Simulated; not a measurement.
# GeN2H (doublet): wB97M-V, B2PLYP, PBE-QIDH, RPA-PBE over vertical spin and charge gaps and displaced geometries, cc-pVDZ

How well do these functionals follow the top wave-function level for GeN2H (doublet) over vertical spin and charge gaps and displaced geometries?

Method: cc-pVDZ, all electrons in the functionals, frozen cores in the correlation of double hybrids and RPA; program: unnamed code, Gaussian basis.

The runs, in order: wB97M-V, B2PLYP, PBE-QIDH, RPA-PBE, at charge 0, doublet; charge 0, quartet; charge 1, singlet; charge 1, triplet; displaced geometry v1; displaced geometry v2 (not every functional at every point).

21 further runs of the same task are left out: 1 for a known fault of the program, 10 that didn't finish, 10 set aside as unsound or not needed.

### 1 The system

The geometry is a PBE0/def2-TZVP stationary point (not a proven minimum). No spin-orbit coupling is included. The filled d shell of Ge may be among the frozen orbitals whatever the setting's name suggests; the logs give the count.

4 atoms, charge 0, spin multiplicity 2.

Atoms are counted from 1 here; the program's logs count them from 0.

Bond lengths: N1–Ge2 1.711 Å, Ge2–N3 1.693 Å, N3–H4 1.021 Å. Angles: N1–Ge2–N3 167.9°, Ge2–N3–H4 112.9°.

No dispersion term is added; wB97M-V holds VV10 nonlocal correlation.

The geometry shown and the zero of energy belong to the point charge 0, doublet. The yardstick, UCCSD(T), and other wave-function levels (R restricted, U unrestricted, valence and pair active spaces) come from earlier runs.

### 2 wB97M-V, charge 0, doublet

Input file in.yaml:

```yaml
crystal:
  periodic: [false, false, false]
  atoms:
    - {symbol: N, position_ang: [0.000000, -0.072627, 1.724407]}
    - {symbol: Ge, position_ang: [0.000000, 0.043225, 0.017497]}
    - {symbol: N, position_ang: [0.000000, -0.199986, -1.657810]}
    - {symbol: H, position_ang: [0.000000, 0.673220, -2.186456]}
basis:
  gaussian: {orbitals: cc-pVDZ}
magnetization: {spin_polarized: true, initial_magnetization: 1}
hamiltonian: {xc: {name: wB97M-V}}
output: {forces: true, orbitals: {seedname: orbitals}}
```

The run is started by

```
> dft run in.yaml --threads 1 --pin off --events-out ev --progress --plain --max-ram 2393MiB
```

Output, shortened:

```text
Functional definition: wB97M-V
  name "wB97M-V"
  cite "Mardirossian & Head-Gordon, J. Chem. Phys. 144, 214110 (2016) doi:10.1063/1.4952647"
  cite "Becke, J. Chem. Phys. 107, 8554 (1997) doi:10.1063/1.475007"
  cite "Vydrov & Van Voorhis, J. Chem. Phys. 133, 244103 (2010) doi:10.1063/1.3521275"
  # Of w^i u^j: cxij and so on, Table III.
[...]
  gx(w, u) = 1 - cx + cx01*u + cx10*w
  gss(w, u) = css00 + css04*u^4 + css10*w + css20*w^2 + css43*w^4*u^3
  gos(w, u) = cos00 + cos10*w + (cos20 + cos21*u)*w^2 + (cos60 + cos61*u)*w^6
[...]
      + integral(e_c_pw_mod_opposite_spin*gos(b97_w_opposite, b97_u_opposite)) + vv10(b, c)
645 factors; integrals over basis functions are off by at most 1.1e-3 eV
159 factors; integrals over basis functions are off by at most 4.7e-6 eV
[...]
mean field -59504.81563120 eV, -2186.7616406338 hartree, gradient 4.6e-6 eV, S^2 0.789507; 1 other end points of the search recorded, 0 dependent functions left out
[...]
reference -59504.81566195 eV, -2186.7616417639 hartree; 24, 23 occupied and 36, 37 virtual orbitals, 645 factors
Total energy: -59504.81566195 eV, -2186.7616417639 hartree
Atom 0 at     0.000000    -0.072627     1.724407 Å, force    -0.000000     0.019165     0.226277 eV/Å
Atom 1 at     0.000000     0.043225     0.017497 Å, force     0.000000    -0.017607    -0.306088 eV/Å
Atom 2 at     0.000000    -0.199986    -1.657810 Å, force    -0.000000    -0.335899     0.189520 eV/Å
Atom 3 at     0.000000     0.673220    -2.186456 Å, force    -0.000000     0.334341    -0.109710 eV/Å
Dipole moment:    -0.000000     0.334562    -0.325119 e Å
```

Run time: 18 s. Hardware: 1 thread of Arm Neoverse V2, shared host; peak memory 0.25 GiB.

From the report: ⟨S²⟩ of the determinant 0.790 (pure doublet: 0.75).

### 3 wB97M-V, charge 0, quartet

Changes to in.yaml since step 2:

```diff
@@ -9,3 +9,3 @@
   gaussian: {orbitals: cc-pVDZ}
-magnetization: {spin_polarized: true, initial_magnetization: 1}
+magnetization: {spin_polarized: true, initial_magnetization: 3}
 hamiltonian: {xc: {name: wB97M-V}}
```

Launched as before.

Output, shortened:

```text
Functional definition: wB97M-V
  name "wB97M-V"
  cite "Mardirossian & Head-Gordon, J. Chem. Phys. 144, 214110 (2016) doi:10.1063/1.4952647"
  cite "Becke, J. Chem. Phys. 107, 8554 (1997) doi:10.1063/1.475007"
  cite "Vydrov & Van Voorhis, J. Chem. Phys. 133, 244103 (2010) doi:10.1063/1.3521275"
  # Of w^i u^j: cxij and so on, Table III.
[...]
  gx(w, u) = 1 - cx + cx01*u + cx10*w
  gss(w, u) = css00 + css04*u^4 + css10*w + css20*w^2 + css43*w^4*u^3
  gos(w, u) = cos00 + cos10*w + (cos20 + cos21*u)*w^2 + (cos60 + cos61*u)*w^6
[...]
      + integral(e_c_pw_mod_opposite_spin*gos(b97_w_opposite, b97_u_opposite)) + vv10(b, c)
645 factors; integrals over basis functions are off by at most 1.1e-3 eV
159 factors; integrals over basis functions are off by at most 4.7e-6 eV
[...]
mean field -59502.12775136 eV, -2186.6628628716 hartree, gradient 1.9e-5 eV, S^2 3.847071; 3 other end points of the search recorded, 0 dependent functions left out
[...]
reference -59502.12778161 eV, -2186.6628639835 hartree; 25, 22 occupied and 35, 38 virtual orbitals, 645 factors
Total energy: -59502.12778161 eV, -2186.6628639835 hartree
Atom 0 at     0.000000    -0.072627     1.724407 Å, force    -0.000000    -1.934379     5.523446 eV/Å
Atom 1 at     0.000000     0.043225     0.017497 Å, force     0.000000     3.933484    -3.255719 eV/Å
Atom 2 at     0.000000    -0.199986    -1.657810 Å, force    -0.000000    -2.330482    -2.222473 eV/Å
Atom 3 at     0.000000     0.673220    -2.186456 Å, force     0.000000     0.331376    -0.045253 eV/Å
Dipole moment:    -0.000000     0.023598    -0.090834 e Å
```

Run time: 15 s. Hardware: 1 thread of Arm Neoverse V2, shared host.

From the report: ⟨S²⟩ of the determinant 3.847 (pure quartet: 3.75).

From charge 0, doublet: +62.0 kcal/mol.

### 4 wB97M-V, charge 1, singlet

Changes to in.yaml since step 3:

```diff
@@ -9,4 +9,5 @@
   gaussian: {orbitals: cc-pVDZ}
-magnetization: {spin_polarized: true, initial_magnetization: 3}
+total_charge: 1
+magnetization: {spin_polarized: true, initial_magnetization: 0}
 hamiltonian: {xc: {name: wB97M-V}}
-output: {forces: true, orbitals: {seedname: orbitals}}
+output: {orbitals: {seedname: orbitals}}
```

Launched as before.

Output, shortened:

```text
Functional definition: wB97M-V
  name "wB97M-V"
  cite "Mardirossian & Head-Gordon, J. Chem. Phys. 144, 214110 (2016) doi:10.1063/1.4952647"
  cite "Becke, J. Chem. Phys. 107, 8554 (1997) doi:10.1063/1.475007"
  cite "Vydrov & Van Voorhis, J. Chem. Phys. 133, 244103 (2010) doi:10.1063/1.3521275"
  # Of w^i u^j: cxij and so on, Table III.
[...]
  gx(w, u) = 1 - cx + cx01*u + cx10*w
  gss(w, u) = css00 + css04*u^4 + css10*w + css20*w^2 + css43*w^4*u^3
  gos(w, u) = cos00 + cos10*w + (cos20 + cos21*u)*w^2 + (cos60 + cos61*u)*w^6
[...]
      + integral(e_c_pw_mod_opposite_spin*gos(b97_w_opposite, b97_u_opposite)) + vv10(b, c)
645 factors; integrals over basis functions are off by at most 1.1e-3 eV
159 factors; integrals over basis functions are off by at most 4.7e-6 eV
[...]
mean field -59494.74984229 eV, -2186.3917297142 hartree, gradient 3.6e-6 eV, S^2 1.056453; 9 other end points of the search recorded, 0 dependent functions left out
reference -59494.74987288 eV, -2186.3917308386 hartree; 23, 23 occupied and 37, 37 virtual orbitals, 645 factors
Total energy: -59494.74987288 eV, -2186.3917308386 hartree
```

Run time: 58 s. Hardware: 1 thread of Arm Neoverse V2, shared host; peak memory 0.27 GiB.

From the report: ⟨S²⟩ of the determinant 1.056 (pure singlet: 0.00). The determinant is far from a pure spin state, so its energy mixes those of several spin states (harmless only where they are near-degenerate, as at dissociation).

From charge 0, doublet: +232.1 kcal/mol.

### 5 wB97M-V, charge 1, triplet

Changes to in.yaml since step 4:

```diff
@@ -10,4 +10,4 @@
 total_charge: 1
-magnetization: {spin_polarized: true, initial_magnetization: 0}
+magnetization: {spin_polarized: true, initial_magnetization: 2}
 hamiltonian: {xc: {name: wB97M-V}}
-output: {orbitals: {seedname: orbitals}}
+output: {forces: true, orbitals: {seedname: orbitals}}
```

Launched as before.

Output, shortened:

```text
Functional definition: wB97M-V
  name "wB97M-V"
  cite "Mardirossian & Head-Gordon, J. Chem. Phys. 144, 214110 (2016) doi:10.1063/1.4952647"
  cite "Becke, J. Chem. Phys. 107, 8554 (1997) doi:10.1063/1.475007"
  cite "Vydrov & Van Voorhis, J. Chem. Phys. 133, 244103 (2010) doi:10.1063/1.3521275"
  # Of w^i u^j: cxij and so on, Table III.
[...]
  gx(w, u) = 1 - cx + cx01*u + cx10*w
  gss(w, u) = css00 + css04*u^4 + css10*w + css20*w^2 + css43*w^4*u^3
  gos(w, u) = cos00 + cos10*w + (cos20 + cos21*u)*w^2 + (cos60 + cos61*u)*w^6
[...]
      + integral(e_c_pw_mod_opposite_spin*gos(b97_w_opposite, b97_u_opposite)) + vv10(b, c)
645 factors; integrals over basis functions are off by at most 1.1e-3 eV
159 factors; integrals over basis functions are off by at most 4.7e-6 eV
[...]
mean field -59495.24286520 eV, -2186.4098479721 hartree, gradient 2.2e-5 eV, S^2 2.108380; 3 other end points of the search recorded, 0 dependent functions left out
[...]
reference -59495.24289579 eV, -2186.4098490961 hartree; 24, 22 occupied and 36, 38 virtual orbitals, 645 factors
Total energy: -59495.24289579 eV, -2186.4098490961 hartree
Atom 0 at     0.000000    -0.072627     1.724407 Å, force    -0.000000    -0.287187     3.120759 eV/Å
Atom 1 at     0.000000     0.043225     0.017497 Å, force     0.000000     0.100010    -3.500523 eV/Å
Atom 2 at     0.000000    -0.199986    -1.657810 Å, force    -0.000000    -0.277383     1.061695 eV/Å
Atom 3 at     0.000000     0.673220    -2.186456 Å, force     0.000000     0.464560    -0.681931 eV/Å
Dipole moment:    -0.000000     0.308280    -0.122983 e Å
```

Run time: 15 s. Hardware: 1 thread of Arm Neoverse V2, shared host.

From the report: ⟨S²⟩ of the determinant 2.108 (pure triplet: 2.00).

From charge 0, doublet: +220.8 kcal/mol.

### 6 wB97M-V, displaced geometry v1

Input file in.yaml:

```yaml
crystal:
  periodic: [false, false, false]
  atoms:
    - {symbol: N, position_ang: [-0.005347, -0.066846, 1.740022]}
    - {symbol: Ge, position_ang: [-0.006180, 0.032864, 0.021959]}
    - {symbol: N, position_ang: [0.041784, -0.151037, -1.695961]}
    - {symbol: H, position_ang: [-0.060993, 0.659355, -2.194805]}
basis:
  gaussian: {orbitals: cc-pVDZ}
magnetization: {spin_polarized: true, initial_magnetization: 1}
hamiltonian: {xc: {name: wB97M-V}}
output: {forces: true, orbitals: {seedname: orbitals}}
```

Launched as before.

Output, shortened:

```text
Functional definition: wB97M-V
  name "wB97M-V"
  cite "Mardirossian & Head-Gordon, J. Chem. Phys. 144, 214110 (2016) doi:10.1063/1.4952647"
  cite "Becke, J. Chem. Phys. 107, 8554 (1997) doi:10.1063/1.475007"
  cite "Vydrov & Van Voorhis, J. Chem. Phys. 133, 244103 (2010) doi:10.1063/1.3521275"
  # Of w^i u^j: cxij and so on, Table III.
[...]
  gx(w, u) = 1 - cx + cx01*u + cx10*w
  gss(w, u) = css00 + css04*u^4 + css10*w + css20*w^2 + css43*w^4*u^3
  gos(w, u) = cos00 + cos10*w + (cos20 + cos21*u)*w^2 + (cos60 + cos61*u)*w^6
[...]
      + integral(e_c_pw_mod_opposite_spin*gos(b97_w_opposite, b97_u_opposite)) + vv10(b, c)
645 factors; integrals over basis functions are off by at most 7.6e-4 eV
160 factors; integrals over basis functions are off by at most 5.0e-6 eV
[...]
mean field -59504.65715774 eV, -2186.7558168417 hartree, gradient 7.1e-7 eV, S^2 0.795988; 2 other end points of the search recorded, 0 dependent functions left out
[...]
reference -59504.65718837 eV, -2186.7558179674 hartree; 24, 23 occupied and 36, 37 virtual orbitals, 645 factors
Total energy: -59504.65718837 eV, -2186.7558179674 hartree
Atom 0 at    -0.005347    -0.066846     1.740022 Å, force    -0.001118    -0.018343    -0.169227 eV/Å
Atom 1 at    -0.006180     0.032864     0.021959 Å, force     0.026778     0.009923    -1.334866 eV/Å
Atom 2 at     0.041784    -0.151037    -1.695961 Å, force     0.402714    -3.326067     3.292903 eV/Å
Atom 3 at    -0.060993     0.659355    -2.194805 Å, force    -0.428373     3.334486    -1.788810 eV/Å
Dipole moment:    -0.041480     0.309542    -0.303783 e Å
```

Run time: 27 s. Hardware: 1 thread of Arm Neoverse V2, shared host; peak memory 0.25 GiB.

From the report: ⟨S²⟩ of the determinant 0.796 (pure doublet: 0.75).

From charge 0, doublet: +3.7 kcal/mol.

### 7 wB97M-V, displaced geometry v2

Input file in.yaml:

```yaml
crystal:
  periodic: [false, false, false]
  atoms:
    - {symbol: N, position_ang: [0.130018, -0.074511, 1.715438]}
    - {symbol: Ge, position_ang: [-0.034856, 0.049715, 0.020122]}
    - {symbol: N, position_ang: [0.041764, -0.225920, -1.663365]}
    - {symbol: H, position_ang: [0.124873, 0.592017, -2.173797]}
basis:
  gaussian: {orbitals: cc-pVDZ}
magnetization: {spin_polarized: true, initial_magnetization: 1}
hamiltonian: {xc: {name: wB97M-V}}
output: {forces: true, orbitals: {seedname: orbitals}}
```

Same command.

Output, shortened:

```text
Functional definition: wB97M-V
  name "wB97M-V"
  cite "Mardirossian & Head-Gordon, J. Chem. Phys. 144, 214110 (2016) doi:10.1063/1.4952647"
  cite "Becke, J. Chem. Phys. 107, 8554 (1997) doi:10.1063/1.475007"
  cite "Vydrov & Van Voorhis, J. Chem. Phys. 133, 244103 (2010) doi:10.1063/1.3521275"
  # Of w^i u^j: cxij and so on, Table III.
[...]
  gx(w, u) = 1 - cx + cx01*u + cx10*w
  gss(w, u) = css00 + css04*u^4 + css10*w + css20*w^2 + css43*w^4*u^3
  gos(w, u) = cos00 + cos10*w + (cos20 + cos21*u)*w^2 + (cos60 + cos61*u)*w^6
[...]
      + integral(e_c_pw_mod_opposite_spin*gos(b97_w_opposite, b97_u_opposite)) + vv10(b, c)
645 factors; integrals over basis functions are off by at most 7.9e-4 eV
160 factors; integrals over basis functions are off by at most 4.6e-6 eV
[...]
mean field -59504.70177890 eV, -2186.7574566390 hartree, gradient 1.5e-5 eV, S^2 0.794203; 4 other end points of the search recorded, 0 dependent functions left out
[...]
reference -59504.70180931 eV, -2186.7574577568 hartree; 24, 23 occupied and 36, 37 virtual orbitals, 645 factors
Total energy: -59504.70180931 eV, -2186.7574577568 hartree
Atom 0 at     0.130018    -0.074511     1.715438 Å, force    -0.100580     0.032062     0.320705 eV/Å
Atom 1 at    -0.034856     0.049715     0.020122 Å, force     0.247820    -0.163526    -0.903184 eV/Å
Atom 2 at     0.041764    -0.225920    -1.663365 Å, force    -0.374854    -2.562468     2.222754 eV/Å
Atom 3 at     0.124873     0.592017    -2.173797 Å, force     0.227613     2.693932    -1.640275 eV/Å
Dipole moment:    -0.058364     0.338070    -0.318040 e Å
```

Run time: 22 s. Hardware: 1 thread of Arm Neoverse V2, shared host; peak memory 0.25 GiB.

From the report: ⟨S²⟩ of the determinant 0.794 (pure doublet: 0.75).

From charge 0, doublet: +2.6 kcal/mol.

### 8 B2PLYP, charge 0, doublet

Input file in.yaml:

```yaml
crystal:
  periodic: [false, false, false]
  atoms:
    - {symbol: N, position_ang: [0.000000, -0.072627, 1.724407]}
    - {symbol: Ge, position_ang: [0.000000, 0.043225, 0.017497]}
    - {symbol: N, position_ang: [0.000000, -0.199986, -1.657810]}
    - {symbol: H, position_ang: [0.000000, 0.673220, -2.186456]}
basis:
  gaussian: {orbitals: cc-pVDZ}
magnetization: {spin_polarized: true, initial_magnetization: 1}
hamiltonian: {xc: {name: B2PLYP}}
correlation: {electrons: outside_noble_gas}
```

The command is unchanged.

Output, shortened:

```text
Functional definition: B2PLYP
  name "B2PLYP"
  cite "Grimme, J. Chem. Phys. 124, 034108 (2006) doi:10.1063/1.2148954"
  cite "Becke, Phys. Rev. A 38, 3098 (1988) doi:10.1103/PhysRevA.38.3098"
  cite "Lee, Yang & Parr, Phys. Rev. B 37, 785 (1988) doi:10.1103/PhysRevB.37.785"
[...]
645 factors; integrals over basis functions are off by at most 1.1e-3 eV
[...]
mean field -59491.13279887 eV, -2186.2588058204 hartree, gradient 5.2e-6 eV, S^2 0.852301; 6 other end points of the search recorded, 0 dependent functions left out
16 core orbitals not correlated: weight in the atoms' cores, before any rotation towards them, 0.988 or more for the frozen orbitals, at most 0.007 for the correlated occupied ones
reference -59491.13291301 eV, -2186.2588100148 hartree; 8, 7 occupied and 36, 37 virtual orbitals, 645 factors
second order -14.41738515 eV of doubles, -0.00000000 eV of singles
Total energy: -59495.02560700 eV, -2186.4018638803 hartree
```

Wall time 6.5 s (1 thread of Arm Neoverse V2, shared host).

From the report: ⟨S²⟩ of the determinant 0.852 (pure doublet: 0.75).

### 9 B2PLYP, charge 0, quartet

Changes to in.yaml since step 8:

```diff
@@ -9,3 +9,3 @@
   gaussian: {orbitals: cc-pVDZ}
-magnetization: {spin_polarized: true, initial_magnetization: 1}
+magnetization: {spin_polarized: true, initial_magnetization: 3}
 hamiltonian: {xc: {name: B2PLYP}}
```

The command is unchanged.

Output, shortened:

```text
Functional definition: B2PLYP
  name "B2PLYP"
  cite "Grimme, J. Chem. Phys. 124, 034108 (2006) doi:10.1063/1.2148954"
  cite "Becke, Phys. Rev. A 38, 3098 (1988) doi:10.1103/PhysRevA.38.3098"
  cite "Lee, Yang & Parr, Phys. Rev. B 37, 785 (1988) doi:10.1103/PhysRevB.37.785"
[...]
645 factors; integrals over basis functions are off by at most 1.1e-3 eV
[...]
mean field -59488.90923539 eV, -2186.1770913696 hartree, gradient 8.9e-6 eV, S^2 3.941953; 6 other end points of the search recorded, 0 dependent functions left out
16 core orbitals not correlated: weight in the atoms' cores, before any rotation towards them, 0.983 or more for the frozen orbitals, at most 0.014 for the correlated occupied ones
reference -59488.90935459 eV, -2186.1770957503 hartree; 9, 6 occupied and 35, 38 virtual orbitals, 645 factors
second order -11.88102877 eV of doubles, -0.00000000 eV of singles
Total energy: -59492.11723236 eV, -2186.2949830839 hartree
```

Wall time 6.5 s (1 thread of Arm Neoverse V2, shared host).

From the report: ⟨S²⟩ of the determinant 3.942 (pure quartet: 3.75).

From charge 0, doublet: +67.1 kcal/mol.

### 10 B2PLYP, charge 1, singlet

Changes to in.yaml since step 9:

```diff
@@ -9,3 +9,4 @@
   gaussian: {orbitals: cc-pVDZ}
-magnetization: {spin_polarized: true, initial_magnetization: 3}
+total_charge: 1
+magnetization: {spin_polarized: true, initial_magnetization: 0}
 hamiltonian: {xc: {name: B2PLYP}}
```

Launched as before.

Output, shortened:

```text
Functional definition: B2PLYP
  name "B2PLYP"
  cite "Grimme, J. Chem. Phys. 124, 034108 (2006) doi:10.1063/1.2148954"
  cite "Becke, Phys. Rev. A 38, 3098 (1988) doi:10.1103/PhysRevA.38.3098"
  cite "Lee, Yang & Parr, Phys. Rev. B 37, 785 (1988) doi:10.1103/PhysRevB.37.785"
[...]
645 factors; integrals over basis functions are off by at most 1.1e-3 eV
[...]
mean field -59481.67715581 eV, -2185.9113173472 hartree, gradient 2.1e-6 eV, S^2 1.171707; 15 other end points of the search recorded, 0 dependent functions left out
16 core orbitals not correlated: weight in the atoms' cores, before any rotation towards them, 0.989 or more for the frozen orbitals, at most 0.008 for the correlated occupied ones
reference -59481.67726567 eV, -2185.9113213843 hartree; 7, 7 occupied and 37, 37 virtual orbitals, 645 factors
second order -12.38546379 eV of doubles, -0.00000000 eV of singles
Total energy: -59485.02134089 eV, -2186.0342138821 hartree
```

Run time: 28 s. Hardware: 1 thread of Arm Neoverse V2, shared host.

From the report: ⟨S²⟩ of the determinant 1.172 (pure singlet: 0.00). The determinant is far from a pure spin state, so its energy mixes those of several spin states (harmless only where they are near-degenerate, as at dissociation).

From charge 0, doublet: +230.7 kcal/mol.

### 11 B2PLYP, charge 1, triplet

Changes to in.yaml since step 10:

```diff
@@ -10,3 +10,3 @@
 total_charge: 1
-magnetization: {spin_polarized: true, initial_magnetization: 0}
+magnetization: {spin_polarized: true, initial_magnetization: 2}
 hamiltonian: {xc: {name: B2PLYP}}
```

Launched as before.

Output, shortened:

```text
Functional definition: B2PLYP
  name "B2PLYP"
  cite "Grimme, J. Chem. Phys. 124, 034108 (2006) doi:10.1063/1.2148954"
  cite "Becke, Phys. Rev. A 38, 3098 (1988) doi:10.1103/PhysRevA.38.3098"
  cite "Lee, Yang & Parr, Phys. Rev. B 37, 785 (1988) doi:10.1103/PhysRevB.37.785"
[...]
645 factors; integrals over basis functions are off by at most 1.1e-3 eV
[...]
mean field -59482.14266249 eV, -2185.9284244022 hartree, gradient 5.3e-6 eV, S^2 2.226655; 6 other end points of the search recorded, 0 dependent functions left out
16 core orbitals not correlated: weight in the atoms' cores, before any rotation towards them, 0.987 or more for the frozen orbitals, at most 0.012 for the correlated occupied ones
reference -59482.14277211 eV, -2185.9284284307 hartree; 8, 6 occupied and 36, 38 virtual orbitals, 645 factors
second order -12.21575476 eV of doubles, -0.00000000 eV of singles
Total energy: -59485.44102590 eV, -2186.0496370216 hartree
```

Wall time 9.5 s (1 thread of Arm Neoverse V2, shared host).

From the report: ⟨S²⟩ of the determinant 2.227 (pure triplet: 2.00).

From charge 0, doublet: +221.0 kcal/mol.

### 12 B2PLYP, displaced geometry v1

Input file in.yaml:

```yaml
crystal:
  periodic: [false, false, false]
  atoms:
    - {symbol: N, position_ang: [-0.005347, -0.066846, 1.740022]}
    - {symbol: Ge, position_ang: [-0.006180, 0.032864, 0.021959]}
    - {symbol: N, position_ang: [0.041784, -0.151037, -1.695961]}
    - {symbol: H, position_ang: [-0.060993, 0.659355, -2.194805]}
basis:
  gaussian: {orbitals: cc-pVDZ}
magnetization: {spin_polarized: true, initial_magnetization: 1}
hamiltonian: {xc: {name: B2PLYP}}
correlation: {electrons: outside_noble_gas}
```

Launched as before.

Output, shortened:

```text
Functional definition: B2PLYP
  name "B2PLYP"
  cite "Grimme, J. Chem. Phys. 124, 034108 (2006) doi:10.1063/1.2148954"
  cite "Becke, Phys. Rev. A 38, 3098 (1988) doi:10.1103/PhysRevA.38.3098"
  cite "Lee, Yang & Parr, Phys. Rev. B 37, 785 (1988) doi:10.1103/PhysRevB.37.785"
[...]
645 factors; integrals over basis functions are off by at most 7.6e-4 eV
[...]
mean field -59491.00209708 eV, -2186.2540026181 hartree, gradient 4.1e-6 eV, S^2 0.876298; 6 other end points of the search recorded, 0 dependent functions left out
16 core orbitals not correlated: weight in the atoms' cores, before any rotation towards them, 0.989 or more for the frozen orbitals, at most 0.005 for the correlated occupied ones
reference -59491.00220911 eV, -2186.2540067353 hartree; 8, 7 occupied and 36, 37 virtual orbitals, 645 factors
second order -14.43010915 eV of doubles, -0.00000000 eV of singles
Total energy: -59494.89833858 eV, -2186.3971868524 hartree
```

Wall time 5.5 s (1 thread of Arm Neoverse V2, shared host).

From the report: ⟨S²⟩ of the determinant 0.876 (pure doublet: 0.75).

From charge 0, doublet: +2.9 kcal/mol.

[end of part 1 of 2]
